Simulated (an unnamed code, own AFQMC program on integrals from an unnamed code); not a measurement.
**CHAlGa (doublet): AFQMC on the coupled-cluster ladder at distance C2–Ga3 = 3.482 Å, cc-pVDZ**

How near does AFQMC come to the top of the ladder for CHAlGa (doublet)?

Computed with the unnamed code, Gaussian basis, and an in-house AFQMC program on its integrals; all values are calculated. Level: cc-pVDZ, frozen cores.

To be run: PBE (unrestricted); r2SCAN (unrestricted); PBE0 (unrestricted); B3LYP (unrestricted); wB97M-V (unrestricted); B2PLYP (unrestricted); CCSD(T) on ROHF; CCSDT(Q) on ROHF; Phaseless AFQMC, CISD trial on ROHF; CCSD(T) on UHF; CCSDT(Q) on UHF; Phaseless AFQMC, CISD trial on UHF.

**1. What is computed**

The geometry derives from a PBE0/def2-TZVP stationary point (not a proven minimum). One bond is set to the value named and the two fragments are kept rigid. No spin-orbit coupling is included. The filled d shell of Ga may be among the frozen orbitals whatever the setting's name suggests.

4 atoms, charge 0, spin multiplicity 2.

Atoms are counted from 1 here; the program's logs count them from 0.

Bond lengths: Al1–C2 1.865 Å, C2–H4 1.098 Å. Angles: Al1–C2–H4 121.7°.

**2. PBE (unrestricted)**

Input file in.yaml:

```yaml
crystal:
  periodic: [false, false, false]
  atoms:
    - {symbol: Al, position_ang: [0.000000, 0.210577, 3.190200]}
    - {symbol: C, position_ang: [0.000000, 1.190227, 1.603642]}
    - {symbol: Ga, position_ang: [0.000000, -0.319608, -1.533988]}
    - {symbol: H, position_ang: [0.000000, 2.288674, 1.604133]}
basis:
  gaussian: {orbitals: cc-pVDZ}
magnetization: {spin_polarized: true, initial_magnetization: 1}
hamiltonian: {xc: {name: PBE}}
output: {orbitals: {seedname: orbitals}}
```

Launch:

```
$ dft run in.yaml --threads 1 --pin off --events-out ev --progress --plain --max-ram 1382MiB
```

What it wrote:

```text
Functional definition: PBE
  name "PBE"
  cite "Perdew, Burke & Ernzerhof, Phys. Rev. Lett. 77, 3865 (1996) doi:10.1103/PhysRevLett.77.3865"
  parent pbe
  parameter kappa = 0.804
  parameter beta = 0.06672455060314922
  exchange = pbe_x(kappa = kappa, mu = beta*pi^2/3)
  correlation = pbe_c(beta = beta)
869 factors; their error is unknown
mean field evaluation 1: about -59983.8887 eV, gradient 6.0e1 eV
mean field evaluation 2: about -59752.7741 eV, gradient 7.3e1 eV
mean field evaluation 4: about -59932.6625 eV, gradient 7.2e1 eV
mean field evaluation 8: about -60009.1415 eV, gradient 1.1e0 eV
mean field evaluation 16: about -60009.2769 eV, gradient 4.1e-1 eV
mean field evaluation 32: about -60009.3284 eV, gradient 1.2e-5 eV
mean field evaluation 64: about -60009.3284 eV, gradient 1.5e-3 eV
mean field evaluation 96: about -60009.2102 eV, gradient 3.1e-1 eV
mean field evaluation 128: about -59998.4384 eV, gradient 2.4e1 eV
mean field evaluation 160: about -60005.7252 eV, gradient 8.5e0 eV
mean field evaluation 192: about -60009.1301 eV, gradient 1.9e-2 eV
mean field -60009.32840736 eV, -2205.3021431866 hartree, gradient 4.3e-6 eV, S^2 0.907509; 13 other end points of the search recorded, 0 dependent functions left out
reference -60009.32844509 eV, -2205.3021445733 hartree; 26, 25 occupied and 38, 39 virtual orbitals, 869 factors
Total energy: -60009.32844509 eV, -2205.3021445733 hartree
```

Wall time 17 s (1 thread of Intel Xeon Platinum 8488C (Sapphire Rapids), shared host).

From the report: ⟨S²⟩ of the determinant 0.908 (pure doublet: 0.75).

**3. r2SCAN (unrestricted)**

in.yaml: that of step 2 with these lines changed.

```diff
@@ -10,3 +10,2 @@
 magnetization: {spin_polarized: true, initial_magnetization: 1}
-hamiltonian: {xc: {name: PBE}}
-output: {orbitals: {seedname: orbitals}}
+hamiltonian: {xc: {name: r2SCAN}}
```

Launched as before.

What it wrote, shortened:

```text
Functional definition: r2SCAN
  name "r2SCAN"
  cite "Furness, Kaplan, Ning, Perdew & Sun, J. Phys. Chem. Lett. 11, 8208 (2020) doi:10.1021/acs.jpclett.0c02405"
  cite "Furness, Kaplan, Ning, Perdew & Sun, J. Phys. Chem. Lett. 11, 9248 (2020) doi:10.1021/acs.jpclett.0c03077"
  parent r2scan
[...]
869 factors; their error is unknown
[...]
mean field -60020.35257444 eV, -2205.7072738544 hartree, gradient 4.3e-6 eV, S^2 1.177036; 15 other end points of the search recorded, 0 dependent functions left out
reference -60020.35259062 eV, -2205.7072744490 hartree; 26, 25 occupied and 38, 39 virtual orbitals, 869 factors
Total energy: -60020.35259062 eV, -2205.7072744490 hartree
```

It took 42 s on 1 thread of Intel Xeon Platinum 8488C (Sapphire Rapids), shared host.

From the report: ⟨S²⟩ of the determinant 1.177 (pure doublet: 0.75).

**4. PBE0 (unrestricted)**

in.yaml: that of step 3 with these lines changed.

```diff
@@ -10,2 +10,3 @@
 magnetization: {spin_polarized: true, initial_magnetization: 1}
-hamiltonian: {xc: {name: r2SCAN}}
+hamiltonian: {xc: {name: PBE0}}
+output: {orbitals: {seedname: orbitals}}
```

The command is unchanged.

What it wrote, shortened:

```text
Functional definition: PBE0
  name "PBE0"
  cite "Adamo & Barone, J. Chem. Phys. 110, 6158 (1999) doi:10.1063/1.478522"
  cite "Perdew, Burke & Ernzerhof, Phys. Rev. Lett. 77, 3865 (1996) doi:10.1103/PhysRevLett.77.3865"
  parent pbe
[...]
683 factors; integrals over basis functions are off by at most 8.3e-4 eV
[...]
mean field -60010.88623453 eV, -2205.3593922794 hartree, gradient 8.0e-6 eV, S^2 1.140389; 10 other end points of the search recorded, 0 dependent functions left out
reference -60010.88626333 eV, -2205.3593933375 hartree; 26, 25 occupied and 38, 39 virtual orbitals, 683 factors
Total energy: -60010.88626333 eV, -2205.3593933375 hartree
```

Wall time 17 s (1 thread of Intel Xeon Platinum 8488C (Sapphire Rapids), shared host).

From the report: ⟨S²⟩ of the determinant 1.140 (pure doublet: 0.75).

**5. B3LYP (unrestricted)**

in.yaml: that of step 4 with these lines changed.

```diff
@@ -10,3 +10,2 @@
 magnetization: {spin_polarized: true, initial_magnetization: 1}
-hamiltonian: {xc: {name: PBE0}}
-output: {orbitals: {seedname: orbitals}}
+hamiltonian: {xc: {name: B3LYP}}
```

Launched as before.

What it wrote, shortened:

```text
Functional definition: B3LYP
  name "B3LYP"
  cite "Stephens, Devlin, Chabalowski & Frisch, J. Phys. Chem. 98, 11623 (1994) doi:10.1021/j100096a001"
  cite "Becke, Phys. Rev. A 38, 3098 (1988) doi:10.1103/PhysRevA.38.3098"
  cite "Lee, Yang & Parr, Phys. Rev. B 37, 785 (1988) doi:10.1103/PhysRevB.37.785"
  cite "Vosko, Wilk & Nusair, Can. J. Phys. 58, 1200 (1980) doi:10.1139/p80-159"
[...]
683 factors; integrals over basis functions are off by at most 8.3e-4 eV
[...]
mean field -60024.41743692 eV, -2205.8566547954 hartree, gradient 5.9e-6 eV, S^2 1.029876; 9 other end points of the search recorded, 0 dependent functions left out
reference -60024.41766832 eV, -2205.8566632993 hartree; 26, 25 occupied and 38, 39 virtual orbitals, 683 factors
Total energy: -60024.41766832 eV, -2205.8566632993 hartree
```

Run time: 14 s. Hardware: 1 thread of Intel Xeon Platinum 8488C (Sapphire Rapids), shared host.

From the report: ⟨S²⟩ of the determinant 1.030 (pure doublet: 0.75).

**6. wB97M-V (unrestricted)**

in.yaml: that of step 5 with these lines changed.

```diff
@@ -10,2 +10,3 @@
 magnetization: {spin_polarized: true, initial_magnetization: 1}
-hamiltonian: {xc: {name: B3LYP}}
+hamiltonian: {xc: {name: wB97M-V}}
+output: {orbitals: {seedname: orbitals}}
```

Same command.

What it wrote, shortened:

```text
Functional definition: wB97M-V
  name "wB97M-V"
  cite "Mardirossian & Head-Gordon, J. Chem. Phys. 144, 214110 (2016) doi:10.1063/1.4952647"
  cite "Becke, J. Chem. Phys. 107, 8554 (1997) doi:10.1063/1.475007"
  cite "Vydrov & Van Voorhis, J. Chem. Phys. 133, 244103 (2010) doi:10.1063/1.3521275"
  # Of w^i u^j: cxij and so on, Table III.
[...]
  gx(w, u) = 1 - cx + cx01*u + cx10*w
  gss(w, u) = css00 + css04*u^4 + css10*w + css20*w^2 + css43*w^4*u^3
  gos(w, u) = cos00 + cos10*w + (cos20 + cos21*u)*w^2 + (cos60 + cos61*u)*w^6
[...]
      + integral(e_c_pw_mod_opposite_spin*gos(b97_w_opposite, b97_u_opposite)) + vv10(b, c)
683 factors; integrals over basis functions are off by at most 8.3e-4 eV
207 factors; integrals over basis functions are off by at most 1.8e-5 eV
[...]
mean field -60018.52333327 eV, -2205.6400504813 hartree, gradient 2.4e-6 eV, S^2 1.204691; 7 other end points of the search recorded, 0 dependent functions left out
reference -60018.52337580 eV, -2205.6400520445 hartree; 26, 25 occupied and 38, 39 virtual orbitals, 683 factors
Total energy: -60018.52337580 eV, -2205.6400520445 hartree
```

It took 41 s on 1 thread of Intel Xeon Platinum 8488C (Sapphire Rapids), shared host; peak memory 0.33 GiB.

From the report: ⟨S²⟩ of the determinant 1.205 (pure doublet: 0.75).

**7. B2PLYP (unrestricted)**

in.yaml: that of step 6 with these lines changed.

```diff
@@ -10,3 +10,3 @@
 magnetization: {spin_polarized: true, initial_magnetization: 1}
-hamiltonian: {xc: {name: wB97M-V}}
-output: {orbitals: {seedname: orbitals}}
+hamiltonian: {xc: {name: B2PLYP}}
+correlation: {electrons: outside_noble_gas}
```

The command is unchanged.

What it wrote, shortened:

```text
Functional definition: B2PLYP
  name "B2PLYP"
  cite "Grimme, J. Chem. Phys. 124, 034108 (2006) doi:10.1063/1.2148954"
  cite "Becke, Phys. Rev. A 38, 3098 (1988) doi:10.1103/PhysRevA.38.3098"
  cite "Lee, Yang & Parr, Phys. Rev. B 37, 785 (1988) doi:10.1103/PhysRevB.37.785"
[...]
683 factors; integrals over basis functions are off by at most 8.3e-4 eV
[...]
mean field -60004.79658204 eV, -2205.1356016782 hartree, gradient 6.4e-6 eV, S^2 1.384156; 11 other end points of the search recorded, 0 dependent functions left out
20 core orbitals not correlated: weight in the atoms' cores, before any rotation towards them, 1.000 or more for the frozen orbitals, at most 0.000 for the correlated occupied ones
reference -60004.79672836 eV, -2205.1356070551 hartree; 6, 5 occupied and 38, 39 virtual orbitals, 683 factors
second order -6.29243534 eV of doubles, -0.00000000 eV of singles
Total energy: -60006.49568590 eV, -2205.1980425931 hartree
```

It took 18 s on 1 thread of Intel Xeon Platinum 8488C (Sapphire Rapids), shared host.

From the report: ⟨S²⟩ of the determinant 1.384 (pure doublet: 0.75). The determinant of B2PLYP (⟨S²⟩ 1.38) is far from a pure spin state, so its energy mixes those of several spin states; that is harmless only where they are near-degenerate.

**8. CCSD(T) on ROHF**

in.yaml: that of step 7 with these lines changed.

```diff
@@ -9,4 +9,3 @@
   gaussian: {orbitals: cc-pVDZ}
-magnetization: {spin_polarized: true, initial_magnetization: 1}
-hamiltonian: {xc: {name: B2PLYP}}
-correlation: {electrons: outside_noble_gas}
+magnetization: {spin_polarized: false, initial_magnetization: 1}
+correlation: {method: ccsd_t, electrons: outside_noble_gas, hamiltonian_folder: ham}
```

Same command.

What it wrote, shortened:

```text
Functional definition: HF
  name "HF"
  cite "Fock, Z. Phys. 61, 126 (1930) doi:10.1007/BF01340294"
  parent pbe
[...]
683 factors; integrals over basis functions are off by at most 8.3e-4 eV
[...]
mean field -59957.88355132 eV, -2203.4115795980 hartree, gradient 7.6e-7 eV, S^2 0.750000; 18 other end points of the search recorded, 0 dependent functions left out
[...]
determinant -59957.88355132 eV, -2203.4115795980 hartree, with singles and doubles -59964.80257180 eV, -2203.6658489105 hartree
determinant -59957.06444012 eV, -2203.3814778165 hartree, with singles and doubles -59963.25000578 eV, -2203.6087931619 hartree
determinant -59957.04352557 eV, -2203.3807092208 hartree, with singles and doubles -59963.76773593 eV, -2203.6278193939 hartree
determinant -59956.98020351 eV, -2203.3783821781 hartree, with singles and doubles -59963.22832478 eV, -2203.6079963997 hartree
[...]
determinant -59956.62163349 eV, -2203.3652049731 hartree, with singles and doubles -59963.57569612 eV, -2203.6207620609 hartree
determinant -59956.54916379 eV, -2203.3625417607 hartree, with singles and doubles -59963.50628758 eV, -2203.6182113441 hartree
determinant -59956.42188709 eV, -2203.3578644280 hartree, with singles and doubles -59962.75219855 eV, -2203.5904990834 hartree
unrestricted determinant -59958.98716958 eV, -2203.4521368208 hartree, S^2 1.8476
20 core orbitals not correlated: weight in the atoms' cores, before any rotation towards them, 1.000 or more for the frozen orbitals, at most 0.000 for the correlated occupied ones
reference -59957.88355132 eV, -2203.4115795980 hartree; 6, 5 occupied and 38, 39 virtual orbitals, 683 factors
second order -5.70265483 eV of doubles, -0.05514219 eV of singles
cycle   1  -6.92133815 eV  change   -2.3e-3 eV  update   8.4e-3
[...]
cycle  16  -6.93561903 eV  change   -5.1e-6 eV  update   1.3e-5
perturbative correction -0.34720361 eV, -0.0127594974 hartree
Total energy: -59965.16637397 eV, -2203.6792183938 hartree
```

It took 48 s on 1 thread of Intel Xeon Platinum 8488C (Sapphire Rapids), shared host.

From the report: correlation -7.2828 eV; T1 0.055; largest double amplitude 0.14.

This run also writes the integrals to the folder ham.

**9. CCSDT(Q) on ROHF**

in.yaml: that of step 8 with these lines changed.

```diff
@@ -10,2 +10,2 @@
 magnetization: {spin_polarized: false, initial_magnetization: 1}
-correlation: {method: ccsd_t, electrons: outside_noble_gas, hamiltonian_folder: ham}
+correlation: {method: ccsdt_q, electrons: outside_noble_gas}
```

Same command.

What it wrote, shortened:

```text
Functional definition: HF
  name "HF"
  cite "Fock, Z. Phys. 61, 126 (1930) doi:10.1007/BF01340294"
  parent pbe
[...]
1228 factors; integrals over basis functions are off by at most 2.3e-7 eV
[...]
mean field -59957.88360832 eV, -2203.4115816927 hartree, gradient 8.1e-7 eV, S^2 0.750000; 18 other end points of the search recorded, 0 dependent functions left out
[...]
determinant -59957.88360832 eV, -2203.4115816927 hartree, with singles and doubles -59964.80263188 eV, -2203.6658511184 hartree
determinant -59957.06450834 eV, -2203.3814803235 hartree, with singles and doubles -59963.25007117 eV, -2203.6087955648 hartree
determinant -59957.04359493 eV, -2203.3807117699 hartree, with singles and doubles -59963.76780684 eV, -2203.6278219999 hartree
determinant -59956.98026386 eV, -2203.3783843958 hartree, with singles and doubles -59963.22839411 eV, -2203.6079989474 hartree
[...]
determinant -59956.62170119 eV, -2203.3652074607 hartree, with singles and doubles -59963.57576888 eV, -2203.6207647351 hartree
determinant -59956.54923797 eV, -2203.3625444866 hartree, with singles and doubles -59963.50636462 eV, -2203.6182141753 hartree
determinant -59956.42194374 eV, -2203.3578665102 hartree, with singles and doubles -59962.75226527 eV, -2203.5905015353 hartree
unrestricted determinant -59958.98722506 eV, -2203.4521388599 hartree, S^2 1.8476
20 core orbitals not correlated: weight in the atoms' cores, before any rotation towards them, 1.000 or more for the frozen orbitals, at most 0.000 for the correlated occupied ones
reference -59957.88360832 eV, -2203.4115816927 hartree; 6, 5 occupied and 38, 39 virtual orbitals, 1228 factors
second order -5.70268471 eV of doubles, -0.05514164 eV of singles
cycle   1  -6.38237560 eV  change   -6.2e-1 eV  update   1.3e-1
[...]
cycle  46  -7.34176951 eV  change   -3.6e-7 eV  update   6.8e-7
perturbative correction -0.04139774 eV, -0.0015213388 hartree
Total energy: -59965.26677557 eV, -2203.6829080845 hartree
```

It took 1.8 min on 1 thread of Intel Xeon Platinum 8488C (Sapphire Rapids), shared host; peak memory 0.62 GiB.

From the report: correlation -7.3832 eV; T1 0.056; largest double amplitude 0.21.

**10. Phaseless AFQMC, CISD trial on ROHF**

It reads the integrals that the CCSD(T) run on this determinant wrote.

Launch:

```
$ afqmc ham --method phaseless --trial cisd --walkers 60 --populations 1 --least-time 40 --time-step 0.005 --steps-per-block 50 --equilibration-blocks 40 --max-blocks 300 --target-error 0.0008 --factor-cut 1e-05 --start spin_pure --seed 4966 --release-times 0.24,0.51,0.99,1.62,2.4 --release-step 0.03 --release-every 4 --taylor-order 6
```

What it wrote:

```text
orbitals 44  electrons 6 5  factors 323 of 683
reference energy -2203.41157960 Eh
CCSD correlation -0.25487910 Eh in 23 cycles, weight of the determinant in the CISD state 0.7542
energy of the start -2203.666458 Eh
 block  time / (1/Eh)  mean weight  energy / Eh
     1     0.250  0.9997  -2203.661002
     2     0.500  0.9998  -2203.661367
     3     0.750  0.9994  -2203.664864
     4     1.000  1.0014  -2203.668377
     5     1.250  0.9994  -2203.669814
     6     1.500  1.0022  -2203.668019
     7     1.750  1.0005  -2203.671621
     8     2.000  1.0012  -2203.670879
     9     2.250  0.9997  -2203.678718
    10     2.500  0.9997  -2203.678380
    11     2.750  1.0009  -2203.693432
    16     4.000  1.0005  -2203.676646
    21     5.250  1.0005  -2203.682405
    26     6.500  0.9974  -2203.680070
    31     7.750  1.0006  -2203.703525
    36     9.000  0.9999  -2203.678794
    41    10.250  1.0003  -2203.679244
    46    11.500  1.0035  -2203.680163
    51    12.750  0.9973  -2203.688132
    56    14.000  0.9998  -2203.678954
    61    15.250  0.9989  -2203.674304
    66    16.500  0.9968  -2203.666939
    71    17.750  0.9998  -2203.677425
    76    19.000  1.0002  -2203.687589
    81    20.250  0.9993  -2203.682496
    86    21.500  1.0002  -2203.674096
    91    22.750  1.0009  -2203.694204
    96    24.000  1.0008  -2203.679835
   101    25.250  0.9996  -2203.690793
   106    26.500  1.0016  -2203.680937
   111    27.750  0.9993  -2203.680488
   116    29.000  1.0021  -2203.683351
   121    30.250  1.0009  -2203.667634
   126    31.500  0.9995  -2203.676087
   131    32.750  1.0027  -2203.699272
   136    34.000  1.0032  -2203.672368
   141    35.250  1.0006  -2203.678628
   146    36.500  0.9998  -2203.678055
   151    37.750  0.9987  -2203.678900
   156    39.000  0.9999  -2203.673120
   161    40.250  1.0010  -2203.672974
   166    41.500  1.0011  -2203.672812
   171    42.750  0.9974  -2203.676568
   176    44.000  1.0010  -2203.673136
   181    45.250  0.9999  -2203.686755
   186    46.500  1.0004  -2203.674593
   191    47.750  1.0006  -2203.669573
   196    49.000  1.0011  -2203.670492
   201    50.250  0.9999  -2203.676941
   206    51.500  1.0026  -2203.679058
   211    52.750  0.9991  -2203.674974
   216    54.000  1.0023  -2203.672651
blocks merged  error / Eh  count
     1  0.000543  180
     2  0.000650  90
     4  0.000786  45
     8  0.000781  22
    16  0.000671  11
released: time / (1/Eh)  energy / Eh  error  mean overlap
  0.24  -2203.679126  0.000982  0.9844
  0.51  -2203.678776  0.001036  0.9870
  0.99  -2203.680574  0.001473  0.9740
  1.62  -2203.678965  0.001269  1.0085
  2.40  -2203.679127  0.001826  1.0616
energy -2203.677848 +/- 0.000786 Eh
```

Energy -59965.1291 ± 0.0214 eV. Caveats: constraint bias not in the error.

**11. CCSD(T) on UHF**

in.yaml: that of step 9 with these lines changed.

```diff
@@ -9,3 +9,3 @@
   gaussian: {orbitals: cc-pVDZ}
-magnetization: {spin_polarized: false, initial_magnetization: 1}
-correlation: {method: ccsdt_q, electrons: outside_noble_gas}
+magnetization: {spin_polarized: true, initial_magnetization: 1}
+correlation: {method: ccsd_t, electrons: outside_noble_gas, hamiltonian_folder: ham}
```

Launch:

```
$ dft run in.yaml --threads 1 --pin off --events-out ev --progress --plain --max-ram 1382MiB
```

What it wrote, shortened:

```text
Functional definition: HF
  name "HF"
  cite "Fock, Z. Phys. 61, 126 (1930) doi:10.1007/BF01340294"
  parent pbe
[...]
683 factors; integrals over basis functions are off by at most 8.3e-4 eV
[...]
mean field -59958.98716958 eV, -2203.4521368208 hartree, gradient 4.5e-8 eV, S^2 1.847563; 42 other end points of the search recorded, 0 dependent functions left out
determinant -59958.98716958 eV, -2203.4521368208 hartree, with singles and doubles -59964.82655802 eV, -2203.6667303879 hartree
determinant -59958.98656056 eV, -2203.4521144398 hartree, with singles and doubles -59964.62512643 eV, -2203.6593279137 hartree
determinant -59958.98428811 eV, -2203.4520309288 hartree, with singles and doubles -59964.63674928 eV, -2203.6597550452 hartree
determinant -59958.42630209 eV, -2203.4315253209 hartree, with singles and doubles -59964.18690471 eV, -2203.6432235623 hartree
[...]
determinant -59958.98656056 eV, -2203.4521144398 hartree, with singles and doubles -59964.63629569 eV, -2203.6597383762 hartree
determinant -59958.98428811 eV, -2203.4520309288 hartree, with singles and doubles -59964.60764704 eV, -2203.6586855579 hartree
determinant -59958.41494343 eV, -2203.4311078976 hartree, with singles and doubles -59964.66083750 eV, -2203.6606402711 hartree
determinant -59957.94992022 eV, -2203.4140186101 hartree, with singles and doubles -59964.77753753 eV, -2203.6649289181 hartree
20 core orbitals not correlated: weight in the atoms' cores, before any rotation towards them, 1.000 or more for the frozen orbitals, at most 0.000 for the correlated occupied ones
reference -59958.98716958 eV, -2203.4521368208 hartree; 6, 5 occupied and 38, 39 virtual orbitals, 683 factors
second order -4.36489989 eV of doubles, -0.00000000 eV of singles
cycle   1  -5.88023509 eV  change   -2.4e-6 eV  update   5.5e-6
perturbative correction -0.21720172 eV, -0.0079820159 hartree
Total energy: -59965.08460638 eV, -2203.6762134904 hartree
```

It took 92 s on 1 thread of Intel Xeon Platinum 8488C (Sapphire Rapids), shared host.

From the report: ⟨S²⟩ of the determinant 1.848 (pure doublet: 0.75); correlation -6.0974 eV; T1 0.090; largest double amplitude 0.08. The determinant of CCSD(T) (⟨S²⟩ 1.85) is far from a pure spin state, so its energy mixes those of several spin states; high orders of coupled cluster remove much of that, low ones don't.

This run also writes the integrals to the folder ham.

[end of part 1 of 2]
